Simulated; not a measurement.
# SnH− (singlet): correlated methods under varied settings at distance Sn1–H2 = 4.905 Å

Aim: run SnH− (singlet) at one geometry under a spread of methods and options, and see what each costs and gives.

Method: the settings change from run to run; program: unnamed code, Gaussian basis.

19 further runs of the same task are left out: 11 that didn't finish, 8 set aside as unsound or not needed. Runs told in other sessions of the task aren't counted.

### Step 1. What is computed

The geometry derives from a PBE0/def2-TZVPD stationary point (not a proven minimum). One bond is set to the value named and the two fragments are kept rigid. No spin-orbit coupling is included. Elements past krypton take def2 core potentials.

2 atoms, charge -1, spin multiplicity 1.

Atoms are counted from 1 here; the program's logs count them from 0.

No contacts short enough for the rule that draws bonds.

### Step 2. CCSD(T)/def2-SVPD

Contents of in.yaml:

```yaml
crystal:
  periodic: [false, false, false]
  atoms:
    - {symbol: Sn, position_ang: [0.000000, 0.000000, 0.000000]}
    - {symbol: H, position_ang: [0.000000, 0.000000, 4.905000]}
basis:
  gaussian: {orbitals: def2-SVPD, fitting: {mean_field: def2-universal-jkfit}}
total_charge: -1
magnetization: {spin_polarized: false}
hamiltonian: {xc: {name: PBE}, pseudopotentials: {relativity: scalar}}
correlation: {method: ccsd_t, electrons: valence}
```

On the command line:

```console
$ dft run in.yaml --threads 1 --pin off --events-out ev --progress --plain --max-ram 2393MiB
```

What it wrote:

```text
Functional definition: PBE
  name "PBE"
  cite "Perdew, Burke & Ernzerhof, Phys. Rev. Lett. 77, 3865 (1996) doi:10.1103/PhysRevLett.77.3865"
  parent pbe
  parameter kappa = 0.804
  parameter beta = 0.06672455060314922
  exchange = pbe_x(kappa = kappa, mu = beta*pi^2/3)
  correlation = pbe_c(beta = beta)
236 factors; integrals over basis functions are off by at most 6.9e-1 eV
mean field evaluation 1: about -5840.4487 eV, gradient 2.0e1 eV
mean field evaluation 2: about -5840.4486 eV, gradient 2.0e1 eV
mean field evaluation 4: about -5842.9480 eV, gradient 9.5e0 eV
mean field evaluation 8: about -5842.9481 eV, gradient 9.5e0 eV
mean field evaluation 16: about -5843.5962 eV, gradient 1.8e-6 eV
mean field evaluation 32: about -5843.5961 eV, gradient 9.1e-2 eV
mean field evaluation 64: about -5842.8188 eV, gradient 1.0e1 eV
mean field evaluation 96: about -5843.5741 eV, gradient 1.2e0 eV
mean field evaluation 128: about -5843.5568 eV, gradient 1.5e0 eV
mean field -5843.59619194 eV, -214.7481991221 hartree, gradient 1.8e-6 eV, S^2 0.000000; 12 other end points of the search recorded, 0 dependent functions left out; unrestricted orbitals would lower it
unrestricted determinant -5818.87483794 eV, -213.8397061191 hartree, S^2 2.0304
4 core orbitals not correlated: weight in the atoms' cores, before any rotation towards them, 1.000 or more for the frozen orbitals, at most 0.000 for the correlated occupied ones
reference -5815.60009048 eV, -213.7193613698 hartree; 8, 8 occupied and 28, 28 virtual orbitals, 236 factors
second order -3.73746865 eV of doubles, -0.83588700 eV of singles
cycle   1  -3.90550142 eV  change   -4.6e-1 eV  update   1.2e-1
cycle   2  -4.22599437 eV  change   -3.2e-1 eV  update   5.7e-2
cycle   3  -4.30688838 eV  change   -8.1e-2 eV  update   4.4e-2
cycle   4  -4.50705945 eV  change   -2.0e-1 eV  update   3.4e-2
cycle   5  -4.53137626 eV  change   -2.4e-2 eV  update   2.5e-2
cycle   6  -4.59302619 eV  change   -6.2e-2 eV  update   1.8e-2
cycle   7  -4.59285268 eV  change    1.7e-4 eV  update   1.2e-2
cycle   8  -4.59864644 eV  change   -5.8e-3 eV  update   1.1e-2
cycle   9  -4.62978660 eV  change   -3.1e-2 eV  update   6.2e-3
cycle  10  -4.63776724 eV  change   -8.0e-3 eV  update   4.0e-3
cycle  11  -4.63602988 eV  change    1.7e-3 eV  update   3.5e-3
cycle  12  -4.63568253 eV  change    3.5e-4 eV  update   1.0e-3
cycle  13  -4.63670476 eV  change   -1.0e-3 eV  update   7.2e-4
cycle  14  -4.63697553 eV  change   -2.7e-4 eV  update   4.8e-4
cycle  15  -4.63734999 eV  change   -3.7e-4 eV  update   4.0e-4
cycle  16  -4.63759166 eV  change   -2.4e-4 eV  update   3.0e-4
cycle  17  -4.63783461 eV  change   -2.4e-4 eV  update   2.0e-4
cycle  18  -4.63794297 eV  change   -1.1e-4 eV  update   1.0e-4
cycle  19  -4.63796760 eV  change   -2.5e-5 eV  update   6.2e-5
cycle  20  -4.63793153 eV  change    3.6e-5 eV  update   3.9e-5
cycle  21  -4.63790759 eV  change    2.4e-5 eV  update   1.1e-5
cycle  22  -4.63789400 eV  change    1.4e-5 eV  update   4.8e-6
cycle  23  -4.63788863 eV  change    5.4e-6 eV  update   2.1e-6
cycle  24  -4.63788684 eV  change    1.8e-6 eV  update   1.1e-6
perturbative correction -0.41727577 eV, -0.0153346017 hartree
WARN: these amplitudes may be one of several solutions (largest doubles amplitude 0.44, level shift 3.62 eV)
Total energy: -5820.65525309 eV, -213.9051351692 hartree
Relativity: scalar
```

It took 4.2 s on 1 thread of Arm Neoverse N1, shared host.

From the report: correlation -5.0552 eV; T1 0.042; largest double amplitude 0.44. The orbitals are Kohn-Sham ones, so correlation energy and T1 don't compare with those on Hartree-Fock orbitals. The report flags that the cluster equations may have other roots.

### Step 3. BCCD(T)/def2-SVPD

Contents of in.yaml:

```yaml
crystal:
  periodic: [false, false, false]
  atoms:
    - {symbol: Sn, position_ang: [0.000000, 0.000000, 0.000000]}
    - {symbol: H, position_ang: [0.000000, 0.000000, 4.905000]}
basis:
  gaussian: {orbitals: def2-SVPD}
total_charge: -1
magnetization: {spin_polarized: false}
hamiltonian: {xc: {name: PBE}}
correlation: {method: bccd_t, electrons: valence}
scf: {lower_state_search: off}
```

The command is unchanged.

What it wrote:

```text
Functional definition: PBE
  name "PBE"
  cite "Perdew, Burke & Ernzerhof, Phys. Rev. Lett. 77, 3865 (1996) doi:10.1103/PhysRevLett.77.3865"
  parent pbe
  parameter kappa = 0.804
  parameter beta = 0.06672455060314922
  exchange = pbe_x(kappa = kappa, mu = beta*pi^2/3)
  correlation = pbe_c(beta = beta)
these checks for a lower state are left out or cut short: stability, starts, cluster_reference, orbital_swaps, neighbouring_geometries, increment
505 factors; integrals over basis functions are off by at most 3.5e-4 eV
mean field evaluation 1: about -5840.4453 eV, gradient 2.0e1 eV
mean field evaluation 2: about -5840.4449 eV, gradient 2.0e1 eV
mean field evaluation 4: about -5842.9603 eV, gradient 9.4e0 eV
mean field evaluation 8: about -5842.9604 eV, gradient 9.4e0 eV
mean field evaluation 16: about -5843.5936 eV, gradient 5.1e-6 eV
mean field -5843.59361405 eV, -214.7481043863 hartree, gradient 5.1e-6 eV, S^2 0.000000; 0 other end points of the search recorded, 0 dependent functions left out
4 core orbitals not correlated: weight in the atoms' cores, before any rotation towards them, 1.000 or more for the frozen orbitals, at most 0.000 for the correlated occupied ones
reference -5815.60024053 eV, -213.7193668839 hartree; 8, 8 occupied and 28, 28 virtual orbitals, 505 factors
second order -3.74570277 eV of doubles, -0.83601242 eV of singles
cycle   1  -3.88941301 eV  change   -4.3e-1 eV  update   1.3e-1
cycle   2  -4.22844229 eV  change   -3.4e-1 eV  update   6.4e-2
cycle   3  -4.28539690 eV  change   -5.7e-2 eV  update   4.8e-2
cycle   4  -4.50775762 eV  change   -2.2e-1 eV  update   3.6e-2
cycle   5  -4.53706229 eV  change   -2.9e-2 eV  update   2.4e-2
cycle   6  -4.59260516 eV  change   -5.6e-2 eV  update   1.7e-2
cycle   7  -4.59314910 eV  change   -5.4e-4 eV  update   1.3e-2
cycle   8  -4.61754881 eV  change   -2.4e-2 eV  update   1.3e-2
cycle   9  -4.63665356 eV  change   -1.9e-2 eV  update   6.9e-3
cycle  10  -4.65702136 eV  change   -2.0e-2 eV  update   3.9e-3
cycle  11  -4.65104405 eV  change    6.0e-3 eV  update   2.3e-3
cycle  12  -4.65216655 eV  change   -1.1e-3 eV  update   1.5e-3
cycle  13  -4.65219545 eV  change   -2.9e-5 eV  update   1.1e-3
cycle  14  -4.65345408 eV  change   -1.3e-3 eV  update   8.5e-4
cycle  15  -4.65379047 eV  change   -3.4e-4 eV  update   7.5e-4
cycle  16  -4.65425998 eV  change   -4.7e-4 eV  update   4.1e-4
cycle  17  -4.65455098 eV  change   -2.9e-4 eV  update   1.5e-4
cycle  18  -4.65463888 eV  change   -8.8e-5 eV  update   6.7e-5
cycle  19  -4.65461817 eV  change    2.1e-5 eV  update   3.4e-5
cycle  20  -4.65460798 eV  change    1.0e-5 eV  update   1.7e-5
cycle  21  -4.65460652 eV  change    1.5e-6 eV  update   1.1e-5
cycle  22  -4.65460297 eV  change    3.5e-6 eV  update   5.7e-6
perturbative correction -0.38641924 eV, -0.0142006452 hartree
WARN: these amplitudes may be one of several solutions (largest doubles amplitude 0.46, level shift 3.62 eV)
Total energy: -5820.64126274 eV, -213.9046210334 hartree
Checks for a lower state left out: stability, starts, cluster_reference, orbital_swaps, neighbouring_geometries, increment
```

Wall time 2.3 s (1 thread of Arm Neoverse N1, shared host).

From the report: correlation -5.0410 eV; largest double amplitude 0.46. The report flags that the cluster equations may have other roots.

### Step 4. BCCD/def2-SVPD

Changes to in.yaml since step 3:

```diff
@@ -10,3 +10,2 @@
 hamiltonian: {xc: {name: PBE}}
-correlation: {method: bccd_t, electrons: valence}
-scf: {lower_state_search: off}
+correlation: {method: bccd, electrons: outside_noble_gas}
```

The command is unchanged.

What it wrote:

```text
Functional definition: PBE
  name "PBE"
  cite "Perdew, Burke & Ernzerhof, Phys. Rev. Lett. 77, 3865 (1996) doi:10.1103/PhysRevLett.77.3865"
  parent pbe
  parameter kappa = 0.804
  parameter beta = 0.06672455060314922
  exchange = pbe_x(kappa = kappa, mu = beta*pi^2/3)
  correlation = pbe_c(beta = beta)
505 factors; integrals over basis functions are off by at most 3.5e-4 eV
mean field evaluation 1: about -5840.4453 eV, gradient 2.0e1 eV
mean field evaluation 2: about -5840.4449 eV, gradient 2.0e1 eV
mean field evaluation 4: about -5842.9603 eV, gradient 9.4e0 eV
mean field evaluation 8: about -5842.9604 eV, gradient 9.4e0 eV
mean field evaluation 16: about -5843.5936 eV, gradient 5.1e-6 eV
mean field evaluation 32: about -5827.4784 eV, gradient 1.1e1 eV
mean field evaluation 64: about -5843.5680 eV, gradient 7.1e-1 eV
mean field evaluation 96: about -5842.5652 eV, gradient 1.0e1 eV
mean field evaluation 128: about -5822.5422 eV, gradient 1.4e1 eV
mean field -5843.59361405 eV, -214.7481043863 hartree, gradient 5.1e-6 eV, S^2 0.000000; 12 other end points of the search recorded, 0 dependent functions left out; unrestricted orbitals would lower it
mean field evaluation 160: about -5815.5192 eV, gradient 8.2e0 eV
unrestricted determinant -5818.87590504 eV, -213.8397453344 hartree, S^2 2.0304
9 core orbitals not correlated: weight in the atoms' cores, before any rotation towards them, 1.000 or more for the frozen orbitals, at most 0.000 for the correlated occupied ones
reference -5815.60024053 eV, -213.7193668839 hartree; 3, 3 occupied and 28, 28 virtual orbitals, 505 factors
second order -2.98118178 eV of doubles, -0.72602363 eV of singles
cycle   1  -3.08508256 eV  change   -4.4e-1 eV  update   1.3e-1
cycle   2  -3.41292000 eV  change   -3.3e-1 eV  update   6.3e-2
cycle   3  -3.47669278 eV  change   -6.4e-2 eV  update   4.8e-2
cycle   4  -3.69876728 eV  change   -2.2e-1 eV  update   3.6e-2
cycle   5  -3.73522099 eV  change   -3.6e-2 eV  update   2.5e-2
cycle   6  -3.79408067 eV  change   -5.9e-2 eV  update   1.8e-2
cycle   7  -3.79411352 eV  change   -3.3e-5 eV  update   1.4e-2
cycle   8  -3.82200177 eV  change   -2.8e-2 eV  update   1.4e-2
cycle   9  -3.84770118 eV  change   -2.6e-2 eV  update   8.1e-3
cycle  10  -3.87366223 eV  change   -2.6e-2 eV  update   4.7e-3
cycle  11  -3.86679582 eV  change    6.9e-3 eV  update   3.2e-3
cycle  12  -3.86841026 eV  change   -1.6e-3 eV  update   1.9e-3
cycle  13  -3.86915456 eV  change   -7.4e-4 eV  update   1.7e-3
cycle  14  -3.87151251 eV  change   -2.4e-3 eV  update   1.4e-3
cycle  15  -3.87191922 eV  change   -4.1e-4 eV  update   1.1e-3
cycle  16  -3.87272858 eV  change   -8.1e-4 eV  update   5.6e-4
cycle  17  -3.87312994 eV  change   -4.0e-4 eV  update   2.1e-4
cycle  18  -3.87332162 eV  change   -1.9e-4 eV  update   9.3e-5
cycle  19  -3.87334599 eV  change   -2.4e-5 eV  update   4.5e-5
cycle  20  -3.87334814 eV  change   -2.2e-6 eV  update   2.4e-5
cycle  21  -3.87335322 eV  change   -5.1e-6 eV  update   1.5e-5
cycle  22  -3.87334902 eV  change    4.2e-6 eV  update   7.7e-6
cycle  23  -3.87335103 eV  change   -2.0e-6 eV  update   3.5e-6
cycle  24  -3.87335346 eV  change   -2.4e-6 eV  update   1.9e-6
cycle  25  -3.87335562 eV  change   -2.2e-6 eV  update   1.0e-6
cycle  26  -3.87335678 eV  change   -1.2e-6 eV  update   8.7e-7
cycle  27  -3.87335489 eV  change    1.9e-6 eV  update   7.0e-7
WARN: the results are in doubt because among natural orbitals full CI differs from the method by -0.091 eV
Total energy: -5819.47359542 eV, -213.8617100507 hartree
In doubt: among natural orbitals full CI differs from the method by -0.091 eV
```

It took 6 s on 1 thread of Arm Neoverse N1, shared host.

From the report: correlation -3.8734 eV; largest double amplitude 0.48. Mind the lines of doubt at the end of the log.

### Step 5. NEVPT2(2,4)/def2-SVPD

Changes to in.yaml since step 4:

```diff
@@ -8,4 +8,2 @@
 total_charge: -1
-magnetization: {spin_polarized: false}
-hamiltonian: {xc: {name: PBE}}
-correlation: {method: bccd, electrons: outside_noble_gas}
+correlation: {method: sc_nevpt2, electrons: outside_noble_gas, active_space: {window: {electrons: 2, orbitals: 4}}}
```

Same command.

What it wrote:

```text
Functional definition: HF
  name "HF"
  cite "Fock, Z. Phys. 61, 126 (1930) doi:10.1007/BF01340294"
  parent pbe
  exchange = exact_x
  correlation = 0
505 factors; integrals over basis functions are off by at most 3.5e-4 eV
mean field evaluation 1: about -5815.2810 eV, gradient 1.3e1 eV
mean field evaluation 2: about -5815.2811 eV, gradient 1.3e1 eV
mean field evaluation 4: about -5816.4936 eV, gradient 9.5e-1 eV
mean field evaluation 8: about -5816.5021 eV, gradient 1.8e-3 eV
mean field evaluation 16: about -5816.5021 eV, gradient 3.7e-4 eV
mean field evaluation 32: about -5815.9479 eV, gradient 9.0e-1 eV
mean field evaluation 64: about -5815.8911 eV, gradient 2.7e-6 eV
mean field -5816.50211455 eV, -213.7525101430 hartree, gradient 8.0e-7 eV, S^2 0.000000; 9 other end points of the search recorded, 0 dependent functions left out; unrestricted orbitals would lower it
reference -5816.50211455 eV, -213.7525101430 hartree; 12, 12 occupied and 28, 28 virtual orbitals, 505 factors
state -5817.76194372 eV, -213.7988080110 hartree
state -5817.76194372 eV, -213.7988080110 hartree; corrected -5819.26318158 eV, -213.8539774847 hartree
Total energy: -5819.26318158 eV, -213.8539774847 hartree
```

Wall time 6 s (1 thread of Arm Neoverse N1, shared host).

From the report: 10 determinants; active occupations 1.36, 0.64, 0.00, 0.00.

### Step 6. BCCD(T)/def2-SVPD

Contents of in.yaml:

```yaml
crystal:
  periodic: [false, false, false]
  atoms:
    - {symbol: Sn, position_ang: [0.000000, 0.000000, 0.000000]}
    - {symbol: H, position_ang: [0.000000, 0.000000, 4.905000]}
basis:
  gaussian: {orbitals: def2-SVPD, point_charges: [{charge: 1.00, position_ang: [3.755, 0.603, 0.768]}]}
total_charge: -1
magnetization: {spin_polarized: false}
hamiltonian: {xc: {name: B3LYP}}
correlation: {method: bccd_t, electrons: all}
scf: {lower_state_search: off}
```

The command is unchanged.

What it wrote:

```text
Functional definition: B3LYP
  name "B3LYP"
  cite "Stephens, Devlin, Chabalowski & Frisch, J. Phys. Chem. 98, 11623 (1994) doi:10.1021/j100096a001"
  cite "Becke, Phys. Rev. A 38, 3098 (1988) doi:10.1103/PhysRevA.38.3098"
  cite "Lee, Yang & Parr, Phys. Rev. B 37, 785 (1988) doi:10.1103/PhysRevB.37.785"
  cite "Vosko, Wilk & Nusair, Can. J. Phys. 58, 1200 (1980) doi:10.1139/p80-159"
  parameter a0 = 0.2
  parameter ax = 0.72
  parameter ac = 0.81
  exchange = (1 - a0 - ax)*slater_x + ax*b88_x + a0*exact_x
  correlation = (1 - ac)*vwn_rpa_c + ac*lyp_c
these checks for a lower state are left out or cut short: stability, starts, cluster_reference, orbital_swaps, neighbouring_geometries, increment
505 factors; integrals over basis functions are off by at most 3.5e-4 eV
mean field evaluation 1: about -5845.8097 eV, gradient 2.2e1 eV
mean field evaluation 2: about -5845.7735 eV, gradient 2.2e1 eV
mean field evaluation 4: about -5849.7438 eV, gradient 8.3e0 eV
mean field evaluation 8: about -5849.7440 eV, gradient 8.3e0 eV
mean field evaluation 16: about -5850.2696 eV, gradient 1.3e-5 eV
mean field -5850.26964773 eV, -214.9934440987 hartree, gradient 2.7e-6 eV, S^2 0.000000; 0 other end points of the search recorded, 0 dependent functions left out
reference -5820.03593049 eV, -213.8823754833 hartree; 12, 12 occupied and 28, 28 virtual orbitals, 505 factors
second order -4.56260876 eV of doubles, -0.53465224 eV of singles
cycle   1  -4.29217454 eV  change   -6.8e-1 eV  update   1.3e-1
cycle   2  -4.68828618 eV  change   -4.0e-1 eV  update   8.3e-2
cycle   3  -4.89048941 eV  change   -2.0e-1 eV  update   7.0e-2
cycle   4  -5.03595161 eV  change   -1.5e-1 eV  update   5.8e-2
cycle   5  -5.13662898 eV  change   -1.0e-1 eV  update   5.1e-2
cycle   6  -5.57500044 eV  change   -4.4e-1 eV  update   4.5e-2
cycle   7  -5.36223201 eV  change    2.1e-1 eV  update   2.1e-2
cycle   8  -5.36053260 eV  change    1.7e-3 eV  update   6.1e-2
cycle   9  -5.45187994 eV  change   -9.1e-2 eV  update   3.5e-2
cycle  10  -5.56053444 eV  change   -1.1e-1 eV  update   2.0e-2
cycle  11  -5.61484518 eV  change   -5.4e-2 eV  update   1.0e-2
cycle  12  -5.62429090 eV  change   -9.4e-3 eV  update   5.6e-3
cycle  13  -5.62737217 eV  change   -3.1e-3 eV  update   3.1e-3
cycle  14  -5.62062031 eV  change    6.8e-3 eV  update   1.7e-3
cycle  15  -5.62723003 eV  change   -6.6e-3 eV  update   1.1e-3
cycle  16  -5.62317453 eV  change    4.1e-3 eV  update   7.7e-4
cycle  17  -5.62566996 eV  change   -2.5e-3 eV  update   5.3e-4
cycle  18  -5.62445296 eV  change    1.2e-3 eV  update   3.3e-4
cycle  19  -5.62456437 eV  change   -1.1e-4 eV  update   2.2e-4
cycle  20  -5.62449916 eV  change    6.5e-5 eV  update   1.5e-4
cycle  21  -5.62452379 eV  change   -2.5e-5 eV  update   9.8e-5
cycle  22  -5.62459819 eV  change   -7.4e-5 eV  update   6.3e-5
cycle  23  -5.62460153 eV  change   -3.3e-6 eV  update   2.7e-5
cycle  24  -5.62459990 eV  change    1.6e-6 eV  update   1.4e-5
cycle  25  -5.62458584 eV  change    1.4e-5 eV  update   9.1e-6
cycle  26  -5.62458816 eV  change   -2.3e-6 eV  update   5.3e-6
perturbative correction -0.53403640 eV, -0.0196254757 hartree
WARN: these amplitudes may be one of several solutions (largest doubles amplitude 0.62, level shift 5.13 eV)
Total energy: -5826.19455505 eV, -214.1087007615 hartree
Checks for a lower state left out: stability, starts, cluster_reference, orbital_swaps, neighbouring_geometries, increment
```

Wall time 4 s (1 thread of Arm Neoverse N1, shared host).

From the report: correlation -6.1586 eV; largest double amplitude 0.62. The report flags that the cluster equations may have other roots.

(Part 1 of 2 ends here.)
